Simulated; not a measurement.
# GaAs+ (quartet): correlated methods under varied settings at distance Ga1–As2 = 3.757 Å

Aim: run GaAs+ (quartet) at one geometry under a spread of methods and options, and see what each costs and gives.

Method: the settings change from run to run; program: unnamed code, Gaussian basis.

18 further runs of the same task are left out: 1 for a known fault of the program, 15 that didn't finish, 2 set aside as unsound or not needed. Runs told in other sessions of the task aren't counted.

## 1. The system

The geometry derives from a PBE0/def2-TZVP stationary point (not a proven minimum). One bond is set to the value named and the two fragments are kept rigid. No spin-orbit coupling is included. The filled d shell of Ga, As may be among the frozen orbitals whatever the setting's name suggests.

2 atoms, charge 1, spin multiplicity 4.

Atoms are counted from 1 here; the program's logs count them from 0.

No contacts short enough for the rule that draws bonds.

## 2. CCSD on UHF/cc-pVDZ

Contents of in.yaml:

```yaml
crystal:
  periodic: [false, false, false]
  atoms:
    - {symbol: Ga, position_ang: [0.000000, 0.000000, 0.000000]}
    - {symbol: As, position_ang: [0.000000, 0.000000, 3.757000]}
basis:
  gaussian: {orbitals: cc-pVDZ}
total_charge: 1
magnetization: {spin_polarized: true, initial_magnetization: 3}
correlation: {method: ccsd, electrons: outside_noble_gas, diis_vectors: 2}
```

Run with:

```sh
$ dft run in.yaml --threads 1 --pin off --events-out ev --progress --plain --max-ram 2393MiB
```

The program printed:

```text
Functional definition: HF
  name "HF"
  cite "Fock, Z. Phys. 61, 126 (1930) doi:10.1007/BF01340294"
  parent pbe
  exchange = exact_x
  correlation = 0
650 factors; integrals over basis functions are off by at most 4.3e-4 eV
mean field evaluation 1: about -113121.4745 eV, gradient 7.3e0 eV
mean field evaluation 2: about -113121.4776 eV, gradient 7.3e0 eV
mean field evaluation 4: about -113122.1010 eV, gradient 5.9e-1 eV
mean field evaluation 8: about -113122.1082 eV, gradient 5.4e-3 eV
mean field evaluation 16: about -113122.1059 eV, gradient 1.6e-1 eV
mean field -113122.10819963 eV, -4157.1607994174 hartree, gradient 1.5e-6 eV, S^2 3.752990; 0 other end points of the search recorded, 0 dependent functions left out
28 core orbitals not correlated: weight in the atoms' cores, before any rotation towards them, 1.000 or more for the frozen orbitals, at most 0.000 for the correlated occupied ones
reference -113122.10819963 eV, -4157.1607994174 hartree; 5, 2 occupied and 21, 24 virtual orbitals, 650 factors
second order -2.18653057 eV of doubles, -0.00000000 eV of singles
cycle   1  -2.70870851 eV  change   -5.2e-1 eV  update   6.5e-2
cycle   2  -2.91654175 eV  change   -2.1e-1 eV  update   2.5e-2
cycle   3  -2.92430186 eV  change   -7.8e-3 eV  update   5.4e-3
cycle   4  -2.92512428 eV  change   -8.2e-4 eV  update   1.5e-3
cycle   5  -2.92548520 eV  change   -3.6e-4 eV  update   8.2e-4
cycle   6  -2.92538921 eV  change    9.6e-5 eV  update   4.2e-4
cycle   7  -2.92517744 eV  change    2.1e-4 eV  update   1.7e-4
cycle   8  -2.92502195 eV  change    1.6e-4 eV  update   8.7e-5
cycle   9  -2.92497575 eV  change    4.6e-5 eV  update   4.3e-5
cycle  10  -2.92496613 eV  change    9.6e-6 eV  update   2.4e-5
cycle  11  -2.92496765 eV  change   -1.5e-6 eV  update   1.3e-5
cycle  12  -2.92497357 eV  change   -5.9e-6 eV  update   5.8e-6
cycle  13  -2.92497758 eV  change   -4.0e-6 eV  update   3.2e-6
Total energy: -113125.03317721 eV, -4157.2682903608 hartree
```

It took 1.9 s on 1 thread of Arm Neoverse V1, shared host.

From the report: ⟨S²⟩ of the determinant 3.753 (pure quartet: 3.75); correlation -2.9250 eV; T1 0.008; largest double amplitude 0.09.

## 3. MRCISD+Q(5,7)/cc-pVDZ

Contents of in.yaml:

```yaml
crystal:
  periodic: [false, false, false]
  atoms:
    - {symbol: Ga, position_ang: [0.000000, 0.000000, 0.000000]}
    - {symbol: As, position_ang: [0.000000, 0.000000, 3.757000]}
basis:
  gaussian: {orbitals: cc-pVDZ}
total_charge: 1
magnetization: {spin_polarized: false, initial_magnetization: 3}
correlation: {method: fic_mrcisd_q, electrons: outside_noble_gas, active_space: {window: {electrons: 5, orbitals: 7}, states: [{multiplicity: 4, weights: [1, 0.5, 1]}], root: 2}}
accuracy: high
```

Launched as before.

The program printed:

```text
Functional definition: HF
  name "HF"
  cite "Fock, Z. Phys. 61, 126 (1930) doi:10.1007/BF01340294"
  parent pbe
  exchange = exact_x
  correlation = 0
978 factors; integrals over basis functions are off by at most 4.5e-9 eV
mean field evaluation 1: about -113121.6345 eV, gradient 7.3e0 eV
mean field evaluation 2: about -113121.6458 eV, gradient 7.2e0 eV
mean field evaluation 4: about -113122.0757 eV, gradient 8.3e-1 eV
mean field evaluation 8: about -113122.0812 eV, gradient 2.6e-1 eV
mean field evaluation 16: about -113122.0834 eV, gradient 3.8e-7 eV
mean field -113122.08335435 eV, -4157.1598863704 hartree, gradient 2.2e-8 eV, S^2 3.750000; 0 other end points of the search recorded, 0 dependent functions left out
reference -113122.08335435 eV, -4157.1598863704 hartree; 33, 30 occupied and 21, 24 virtual orbitals, 978 factors
state -113122.72279108 eV, -4157.1833852366 hartree
state -113118.44711157 eV, -4157.0262569130 hartree
state -113118.44711157 eV, -4157.0262569130 hartree
contracted CI cycle   1: correlation 0.00000000 eV, 0.0000000000 hartree, residual 9.30e0 eV
contracted CI cycle   2: correlation -2.20685840 eV, -0.0811005505 hartree, residual 1.10e0 eV
contracted CI cycle   3: correlation -2.23772315 eV, -0.0822348089 hartree, residual 2.15e-1 eV
contracted CI cycle   4: correlation -2.23936904 eV, -0.0822952943 hartree, residual 7.11e-2 eV
contracted CI cycle   5: correlation -2.23956040 eV, -0.0823023267 hartree, residual 3.03e-2 eV
contracted CI cycle   6: correlation -2.23959392 eV, -0.0823035585 hartree, residual 1.28e-2 eV
contracted CI cycle   7: correlation -2.23959851 eV, -0.0823037271 hartree, residual 3.16e-3 eV
contracted CI cycle   8: correlation -2.23959878 eV, -0.0823037372 hartree, residual 9.62e-4 eV
contracted CI cycle   9: correlation -2.23959881 eV, -0.0823037381 hartree, residual 2.69e-4 eV
contracted CI cycle  10: correlation -2.23959881 eV, -0.0823037382 hartree, residual 9.56e-5 eV
contracted CI cycle  11: correlation -2.23959881 eV, -0.0823037382 hartree, residual 2.94e-5 eV
contracted CI cycle  12: correlation -2.23959881 eV, -0.0823037382 hartree, residual 7.77e-6 eV
contracted CI cycle  13: correlation -2.23959881 eV, -0.0823037382 hartree, residual 2.16e-6 eV
state -113122.72279108 eV, -4157.1833852366 hartree; corrected -113125.10654077 eV, -4157.2709864220 hartree
contracted CI cycle   1: correlation 0.00000000 eV, 0.0000000000 hartree, residual 9.21e0 eV
contracted CI cycle   2: correlation -2.37325142 eV, -0.0872153810 hartree, residual 1.47e0 eV
contracted CI cycle   3: correlation -2.43819147 eV, -0.0896018839 hartree, residual 4.02e-1 eV
contracted CI cycle   4: correlation -2.44303628 eV, -0.0897799275 hartree, residual 1.25e-1 eV
contracted CI cycle   5: correlation -2.44346568 eV, -0.0897957076 hartree, residual 3.08e-2 eV
contracted CI cycle   6: correlation -2.44349842 eV, -0.0897969108 hartree, residual 1.09e-2 eV
contracted CI cycle   7: correlation -2.44350439 eV, -0.0897971302 hartree, residual 6.46e-3 eV
contracted CI cycle   8: correlation -2.44350640 eV, -0.0897972041 hartree, residual 2.69e-3 eV
contracted CI cycle   9: correlation -2.44350661 eV, -0.0897972116 hartree, residual 6.38e-4 eV
contracted CI cycle  10: correlation -2.44350662 eV, -0.0897972120 hartree, residual 1.86e-4 eV
contracted CI cycle  11: correlation -2.44350662 eV, -0.0897972120 hartree, residual 6.88e-5 eV
contracted CI cycle  12: correlation -2.44350662 eV, -0.0897972120 hartree, residual 2.56e-5 eV
contracted CI cycle  13: correlation -2.44350662 eV, -0.0897972120 hartree, residual 8.01e-6 eV
contracted CI cycle  14: correlation -2.44350662 eV, -0.0897972120 hartree, residual 2.59e-6 eV
contracted CI cycle   1: correlation 0.00000000 eV, 0.0000000000 hartree, residual 9.21e0 eV
contracted CI cycle   2: correlation -2.37325142 eV, -0.0872153810 hartree, residual 1.47e0 eV
contracted CI cycle   3: correlation -2.43819147 eV, -0.0896018839 hartree, residual 4.02e-1 eV
contracted CI cycle   4: correlation -2.44303628 eV, -0.0897799275 hartree, residual 1.25e-1 eV
contracted CI cycle   5: correlation -2.44346568 eV, -0.0897957076 hartree, residual 3.08e-2 eV
contracted CI cycle   6: correlation -2.44349842 eV, -0.0897969108 hartree, residual 1.09e-2 eV
contracted CI cycle   7: correlation -2.44350439 eV, -0.0897971302 hartree, residual 6.46e-3 eV
contracted CI cycle   8: correlation -2.44350640 eV, -0.0897972041 hartree, residual 2.69e-3 eV
contracted CI cycle   9: correlation -2.44350661 eV, -0.0897972116 hartree, residual 6.38e-4 eV
contracted CI cycle  10: correlation -2.44350662 eV, -0.0897972120 hartree, residual 1.86e-4 eV
contracted CI cycle  11: correlation -2.44350662 eV, -0.0897972120 hartree, residual 6.88e-5 eV
contracted CI cycle  12: correlation -2.44350662 eV, -0.0897972120 hartree, residual 2.56e-5 eV
contracted CI cycle  13: correlation -2.44350662 eV, -0.0897972120 hartree, residual 8.01e-6 eV
contracted CI cycle  14: correlation -2.44350662 eV, -0.0897972120 hartree, residual 2.59e-6 eV
state -113118.44711157 eV, -4157.0262569130 hartree; corrected -113121.08546449 eV, -4157.1232145945 hartree
state -113118.44711157 eV, -4157.0262569130 hartree; corrected -113121.08546449 eV, -4157.1232145945 hartree
an earlier search ended where averaged states of different weights were degenerate, so these states were given the mean of their weights and the orbitals were optimised with it
Total energy: -113121.08546449 eV, -4157.1232145945 hartree
```

Run time: 12 s. Hardware: 1 thread of Arm Neoverse V1, shared host.

From the report: 68 determinants; active occupations (of the averaged states) 1.84, 1.00, 1.00, 0.50, 0.32, 0.32, 0.03.

## 4. NEVPT2(7,6)/def2-SVP

Contents of in.yaml:

```yaml
crystal:
  periodic: [false, false, false]
  atoms:
    - {symbol: Ga, position_ang: [0.000000, 0.000000, 0.000000]}
    - {symbol: As, position_ang: [0.000000, 0.000000, 3.757000]}
basis:
  gaussian: {orbitals: def2-SVP}
total_charge: 1
magnetization: {spin_polarized: false, initial_magnetization: 3}
correlation: {method: sc_nevpt2, electrons: outside_noble_gas, active_space: {window: {electrons: 7, orbitals: 6}, states: [{multiplicity: 4, weights: [1, 1, 1]}, {multiplicity: 6, weights: [1]}], root: 2}}
output: {forces: true}
```

Launched as before.

The program printed:

```text
Functional definition: HF
  name "HF"
  cite "Fock, Z. Phys. 61, 126 (1930) doi:10.1007/BF01340294"
  parent pbe
  exchange = exact_x
  correlation = 0
936 factors; integrals over basis functions are off by at most 1.2e-7 eV
mean field evaluation 1: about -113108.8792 eV, gradient 9.3e0 eV
mean field evaluation 2: about -113108.8851 eV, gradient 9.2e0 eV
mean field evaluation 4: about -113109.3454 eV, gradient 9.4e-1 eV
mean field evaluation 8: about -113109.3510 eV, gradient 2.6e-1 eV
mean field evaluation 16: about -113109.3525 eV, gradient 1.7e-6 eV
mean field -113109.35252972 eV, -4156.6920371945 hartree, gradient 1.7e-6 eV, S^2 3.750000; 0 other end points of the search recorded, 0 dependent functions left out
reference -113109.35252972 eV, -4156.6920371945 hartree; 33, 30 occupied and 31, 34 virtual orbitals, 936 factors
state -113109.55613037 eV, -4156.6995193803 hartree
state -113105.46639550 eV, -4156.5492243959 hartree
state -113104.73114281 eV, -4156.5222043579 hartree
state -113109.55613037 eV, -4156.6995193803 hartree; corrected -113111.60026936 eV, -4156.7746401026 hartree
state -113105.46639550 eV, -4156.5492243959 hartree; corrected -113107.48003501 eV, -4156.6232242830 hartree
state -113104.73114281 eV, -4156.5222043579 hartree; corrected -113107.04896098 eV, -4156.6073826046 hartree
state -113104.86207923 eV, -4156.5270161825 hartree
state -113104.86207923 eV, -4156.5270161825 hartree; corrected -113106.63097497 eV, -4156.5920219019 hartree
the calculation of the forces begins
Total energy: -113107.04896098 eV, -4156.6073826046 hartree
Atom 0 at     0.000000     0.000000     0.000000 Å, force     0.000000     0.000000    -0.184544 eV/Å
Atom 1 at     0.000000     0.000000     3.757000 Å, force    -0.000000    -0.000000     0.184544 eV/Å
Dipole moment:    -0.000000    -0.000000     1.924606 e Å
```

Run time: 8.5 s. Hardware: 1 thread of Arm Neoverse V1, shared host.

From the report: 28 determinants; active occupations (of the averaged states) 1.99, 1.64, 1.00, 0.85, 0.77, 0.75.

## 5. BCCD(T) on ROHF/cc-pVDZ

Contents of in.yaml:

```yaml
crystal:
  periodic: [false, false, false]
  atoms:
    - {symbol: Ga, position_ang: [0.000000, 0.000000, 0.000000]}
    - {symbol: As, position_ang: [0.000000, 0.000000, 3.757000]}
basis:
  gaussian: {orbitals: cc-pVDZ}
total_charge: 1
magnetization: {spin_polarized: false, initial_magnetization: 3}
correlation: {method: bccd_t, electrons: outside_noble_gas}
accuracy: high
```

Launched as before.

The program printed:

```text
Functional definition: HF
  name "HF"
  cite "Fock, Z. Phys. 61, 126 (1930) doi:10.1007/BF01340294"
  parent pbe
  exchange = exact_x
  correlation = 0
978 factors; integrals over basis functions are off by at most 4.5e-9 eV
mean field evaluation 1: about -113121.6345 eV, gradient 7.3e0 eV
mean field evaluation 2: about -113121.6458 eV, gradient 7.2e0 eV
mean field evaluation 4: about -113122.0757 eV, gradient 8.3e-1 eV
mean field evaluation 8: about -113122.0812 eV, gradient 2.6e-1 eV
mean field evaluation 16: about -113122.0834 eV, gradient 3.8e-7 eV
mean field -113122.08335435 eV, -4157.1598863704 hartree, gradient 2.2e-8 eV, S^2 3.750000; 0 other end points of the search recorded, 0 dependent functions left out
mean field evaluation 32: about -113122.1082 eV, gradient 8.5e-4 eV
28 core orbitals not correlated: weight in the atoms' cores, before any rotation towards them, 1.000 or more for the frozen orbitals, at most 0.000 for the correlated occupied ones
reference -113122.08335435 eV, -4157.1598863704 hartree; 5, 2 occupied and 21, 24 virtual orbitals, 978 factors
second order -2.19470973 eV of doubles, -0.00235589 eV of singles
cycle   1  -2.72055434 eV  change   -5.2e-1 eV  update   6.5e-2
cycle   2  -2.92676696 eV  change   -2.1e-1 eV  update   2.4e-2
cycle   3  -2.93354129 eV  change   -6.8e-3 eV  update   5.2e-3
cycle   4  -2.93403503 eV  change   -4.9e-4 eV  update   1.6e-3
cycle   5  -2.93389574 eV  change    1.4e-4 eV  update   9.5e-4
cycle   6  -2.93346546 eV  change    4.3e-4 eV  update   3.4e-4
cycle   7  -2.93356198 eV  change   -9.7e-5 eV  update   1.1e-4
cycle   8  -2.93363297 eV  change   -7.1e-5 eV  update   4.9e-5
cycle   9  -2.93358788 eV  change    4.5e-5 eV  update   2.2e-5
cycle  10  -2.93360108 eV  change   -1.3e-5 eV  update   7.1e-6
cycle  11  -2.93360059 eV  change    4.9e-7 eV  update   3.1e-6
cycle  12  -2.93360266 eV  change   -2.1e-6 eV  update   1.5e-6
cycle  13  -2.93360194 eV  change    7.2e-7 eV  update   5.8e-7
cycle  14  -2.93360173 eV  change    2.1e-7 eV  update   1.9e-7
cycle  15  -2.93360175 eV  change   -1.7e-8 eV  update   6.8e-8
cycle  16  -2.93360177 eV  change   -2.9e-8 eV  update   3.1e-8
cycle  17  -2.93360178 eV  change   -5.0e-9 eV  update   1.9e-8
cycle  18  -2.93360161 eV  change    1.6e-7 eV  update   6.0e-8
cycle  19  -2.93360157 eV  change    4.8e-8 eV  update   2.0e-8
cycle  20  -2.93360156 eV  change    3.6e-9 eV  update   5.3e-9
cycle  21  -2.93360156 eV  change   2.2e-10 eV  update   2.3e-9
cycle  22  -2.93360156 eV  change   7.3e-10 eV  update   1.0e-9
cycle  23  -2.93360156 eV  change   3.8e-10 eV  update  3.7e-10
perturbative correction -0.02996027 eV, -0.0011010198 hartree
Total energy: -113125.04691619 eV, -4157.2687952591 hartree
```

It took 3.9 s on 1 thread of Arm Neoverse V1, shared host.

From the report: correlation -2.9636 eV; largest double amplitude 0.09.

## 6. All runs side by side

Where basis and cores are those of an earlier FCI/cc-pVDZ run (-113125.0574 eV), and the records show the same count of frozen orbitals and kind of state, the miss against it is given; a blank cell means that this couldn't be shown.

| level | correlated | functions | energy (eV) | from FCI (meV) | time |
| --- | --- | --- | --- | --- | --- |
| CCSD on UHF/cc-pVDZ | outside noble gas | 54 | -113125.0332 | 24.3 | 1.9 s |
| MRCISD+Q(5,7)/cc-pVDZ (excited root 2 of an average) | outside noble gas | 54 | -113121.0855 |  | 12 s |
| NEVPT2(7,6)/def2-SVP (excited root 2 of an average) | outside noble gas | 64 | -113107.0490 |  | 8.5 s |
| BCCD(T) on ROHF/cc-pVDZ | outside noble gas | 54 | -113125.0469 | 10.5 | 3.9 s |

## 7. What came out

```
quantity                                                       value
    runs                                                           4
quickest                                  CCSD on UHF/cc-pVDZ, 1.9 s
 slowest  MRCISD+Q(5,7)/cc-pVDZ (excited root 2 of an average), 12 s
```

In words: Total energies in different bases, with other cores or another treatment of relativity can't be set against each other. «valence» and «outside noble gas» are the program's key words; the logs give how many orbitals each freezes, and for Ga to Kr the 3d shell needn't follow the word's plain sense. MRCISD+Q(5,7)/cc-pVDZ (excited root 2 of an average) took 6 times as long as CCSD on UHF/cc-pVDZ; the jobs differ in more than the method. Among the correlated runs with a miss given, it spans +11 to +24 meV.
